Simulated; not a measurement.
**Ionisation energy and size from Zr to Sb**

Aim: how ionisation energy and size change along these elements, and how far this level of theory lands from NIST. Each species and its ion are run in their NIST ground configurations.

Method: Dirac Kohn-Sham, PBE, spin-unpolarised, spherical densities, finite nucleus; open shells fill j = l - 1/2 first. Code: a radial shooting solver on a logarithmic mesh, Libxc functionals.

**1. Starting point**

* species: Zr, Nb, Mo, Tc, Ru, Rh, Pd, Ag, Cd, In, Sn, Sb
* runs: 24, each species and its next ion

**2. Zr, [Kr] 4d2 5s2**

The run's settings:

```text
Z 40
configuration [Kr] 4d2 5s2
relativity Dirac
functional pbe,pbe
spin unpolarised
j_filling energy
nucleus finite rms 4.2694 fm
c 137.035999084
```

**3. Zr⁺, [Kr] 4d2 5s1**

Input: that of step 2 with these lines changed.

```diff
@@ -1,3 +1,3 @@
 Z 40
-configuration [Kr] 4d2 5s2
+configuration [Kr] 4d2 5s1
 relativity Dirac
```

**4. Nb, [Kr] 4d4 5s1**

The run's settings:

```text
Z 41
configuration [Kr] 4d4 5s1
relativity Dirac
functional pbe,pbe
spin unpolarised
j_filling energy
nucleus finite rms 4.324 fm
c 137.035999084
```

**5. Nb⁺, [Kr] 4d4**

Input: that of step 4 with these lines changed.

```diff
@@ -1,3 +1,3 @@
 Z 41
-configuration [Kr] 4d4 5s1
+configuration [Kr] 4d4
 relativity Dirac
```

**6. Mo, [Kr] 4d5 5s1**

The run's settings:

```text
Z 42
configuration [Kr] 4d5 5s1
relativity Dirac
functional pbe,pbe
spin unpolarised
j_filling energy
nucleus finite rms 4.4091 fm
c 137.035999084
```

**7. Mo⁺, [Kr] 4d5**

Input: that of step 6 with these lines changed.

```diff
@@ -1,3 +1,3 @@
 Z 42
-configuration [Kr] 4d5 5s1
+configuration [Kr] 4d5
 relativity Dirac
```

**8. Tc, [Kr] 4d5 5s2**

The run's settings:

```text
Z 43
configuration [Kr] 4d5 5s2
relativity Dirac
functional pbe,pbe
spin unpolarised
j_filling energy
nucleus finite rms 4.4112 fm
c 137.035999084
```

**9. Tc⁺, [Kr] 4d5 5s1**

Input: that of step 8 with these lines changed.

```diff
@@ -1,3 +1,3 @@
 Z 43
-configuration [Kr] 4d5 5s2
+configuration [Kr] 4d5 5s1
 relativity Dirac
```

**10. Ru, [Kr] 4d7 5s1**

The run's settings:

```text
Z 44
configuration [Kr] 4d7 5s1
relativity Dirac
functional pbe,pbe
spin unpolarised
j_filling energy
nucleus finite rms 4.4809 fm
c 137.035999084
```

**11. Ru⁺, [Kr] 4d7**

Input: that of step 10 with these lines changed.

```diff
@@ -1,3 +1,3 @@
 Z 44
-configuration [Kr] 4d7 5s1
+configuration [Kr] 4d7
 relativity Dirac
```

**12. Rh, [Kr] 4d8 5s1**

The run's settings:

```text
Z 45
configuration [Kr] 4d8 5s1
relativity Dirac
functional pbe,pbe
spin unpolarised
j_filling energy
nucleus finite rms 4.4945 fm
c 137.035999084
```

**13. Rh⁺, [Kr] 4d8**

Input: that of step 12 with these lines changed.

```diff
@@ -1,3 +1,3 @@
 Z 45
-configuration [Kr] 4d8 5s1
+configuration [Kr] 4d8
 relativity Dirac
```

**14. Pd, [Kr] 4d10**

The run's settings:

```text
Z 46
configuration [Kr] 4d10
relativity Dirac
functional pbe,pbe
spin unpolarised
j_filling energy
nucleus finite rms 4.5318 fm
c 137.035999084
```

**15. Pd⁺, [Kr] 4d9**

Input: that of step 14 with these lines changed.

```diff
@@ -1,3 +1,3 @@
 Z 46
-configuration [Kr] 4d10
+configuration [Kr] 4d9
 relativity Dirac
```

**16. Ag, [Kr] 4d10 5s1**

The run's settings:

```text
Z 47
configuration [Kr] 4d10 5s1
relativity Dirac
functional pbe,pbe
spin unpolarised
j_filling energy
nucleus finite rms 4.5454 fm
c 137.035999084
```

**17. Ag⁺, [Kr] 4d10**

Input: that of step 16 with these lines changed.

```diff
@@ -1,3 +1,3 @@
 Z 47
-configuration [Kr] 4d10 5s1
+configuration [Kr] 4d10
 relativity Dirac
```

**18. Cd, [Kr] 4d10 5s2**

The run's settings:

```text
Z 48
configuration [Kr] 4d10 5s2
relativity Dirac
functional pbe,pbe
spin unpolarised
j_filling energy
nucleus finite rms 4.6087 fm
c 137.035999084
```

**19. Cd⁺, [Kr] 4d10 5s1**

Input: that of step 18 with these lines changed.

```diff
@@ -1,3 +1,3 @@
 Z 48
-configuration [Kr] 4d10 5s2
+configuration [Kr] 4d10 5s1
 relativity Dirac
```

**20. In, [Kr] 4d10 5s2 5p1**

The run's settings:

```text
Z 49
configuration [Kr] 4d10 5s2 5p1
relativity Dirac
functional pbe,pbe
spin unpolarised
j_filling energy
nucleus finite rms 4.6156 fm
c 137.035999084
```

**21. In⁺, [Kr] 4d10 5s2**

Input: that of step 20 with these lines changed.

```diff
@@ -1,3 +1,3 @@
 Z 49
-configuration [Kr] 4d10 5s2 5p1
+configuration [Kr] 4d10 5s2
 relativity Dirac
```

**22. Sn, [Kr] 4d10 5s2 5p2**

The run's settings:

```text
Z 50
configuration [Kr] 4d10 5s2 5p2
relativity Dirac
functional pbe,pbe
spin unpolarised
j_filling energy
nucleus finite rms 4.6519 fm
c 137.035999084
```

**23. Sn⁺, [Kr] 4d10 5s2 5p1**

Input: that of step 22 with these lines changed.

```diff
@@ -1,3 +1,3 @@
 Z 50
-configuration [Kr] 4d10 5s2 5p2
+configuration [Kr] 4d10 5s2 5p1
 relativity Dirac
```

**24. Sb, [Kr] 4d10 5s2 5p3**

The run's settings:

```text
Z 51
configuration [Kr] 4d10 5s2 5p3
relativity Dirac
functional pbe,pbe
spin unpolarised
j_filling energy
nucleus finite rms 4.6802 fm
c 137.035999084
```

**25. Sb⁺, [Kr] 4d10 5s2 5p2**

Input: that of step 24 with these lines changed.

```diff
@@ -1,3 +1,3 @@
 Z 51
-configuration [Kr] 4d10 5s2 5p3
+configuration [Kr] 4d10 5s2 5p2
 relativity Dirac
```

What does the calculation give? Wanted: for each run, species; configuration; Δ-SCF; NIST; −ε(HOMO); its level; widest level; its <r>.

**Answer**, as computed:

```
species      configuration  Δ-SCF (eV)     NIST (eV)  −ε(HOMO) (eV)  its level  widest level  its <r> (bohr)
     Zr       [Kr] 4d2 5s2       7.123  6.634 (exp.)          3.641      4d3/2         5s1/2            3.73
     Nb       [Kr] 4d4 5s1       6.609  6.759 (exp.)          3.061      4d3/2         5s1/2            3.74
     Mo       [Kr] 4d5 5s1       6.868  7.092 (exp.)          3.609      4d5/2         5s1/2            3.60
     Tc       [Kr] 4d5 5s2       8.135  7.119 (exp.)          5.027      5s1/2         5s1/2            3.31
     Ru       [Kr] 4d7 5s1       7.281  7.361 (exp.)          4.230      5s1/2         5s1/2            3.39
     Rh       [Kr] 4d8 5s1       7.454  7.459 (exp.)          4.294      5s1/2         5s1/2            3.31
     Pd          [Kr] 4d10       8.928  8.337 (exp.)          3.881      4d5/2         4d5/2            1.61
     Ag      [Kr] 4d10 5s1       7.759  7.576 (exp.)          4.406      5s1/2         5s1/2            3.17
     Cd      [Kr] 4d10 5s2       9.274  8.994 (exp.)          5.660      5s1/2         5s1/2            2.90
     In  [Kr] 4d10 5s2 5p1       5.572  5.786 (exp.)          2.641      5p1/2         5p1/2            3.64
     Sn  [Kr] 4d10 5s2 5p2       7.095  7.344 (exp.)          3.831      5p1/2         5p1/2            3.17
     Sb  [Kr] 4d10 5s2 5p3       7.960  8.608 (exp.)          4.516      5p3/2         5p3/2            2.98
```

In words: Reference values: NIST Atomic Spectra Database (exp. measured, semi-emp. semi-empirical, theory a theoretical value adopted there). By these runs, which need not match the measured order, Cd holds its electron most tightly (9.274 eV) and In least (5.572 eV); the widest outer orbital is the 5s1/2 of Nb. The Δ-SCF values miss the measured or semi-empirical entries by +1.1 % in the signed mean; the largest miss is +14.3 % (Tc). For Zr, Nb, Mo the highest level isn't the widest one, so −ε(HOMO) and <r> belong to different orbitals, and Δ-SCF follows the ion's typed configuration. Spin polarisation and multiplet splitting are left out, so open shells lie too high by an amount that depends on their filling.

**Sources of the measured values.**

From NIST Atomic Spectra Database: ionisation energy of Zr 6.63413 eV; ionisation energy of Nb 6.75885 eV; ionisation energy of Mo 7.09243 eV; ionisation energy of Tc 7.11938 eV; ionisation energy of Ru 7.3605 eV; ionisation energy of Rh 7.4589 eV; ionisation energy of Pd 8.33684 eV; ionisation energy of Ag 7.57623 eV.

Timing: 24 timed runs behind this took 0.12 to 0.14 s of wall time each (median 0.13 s), on one thread (processor not recorded).
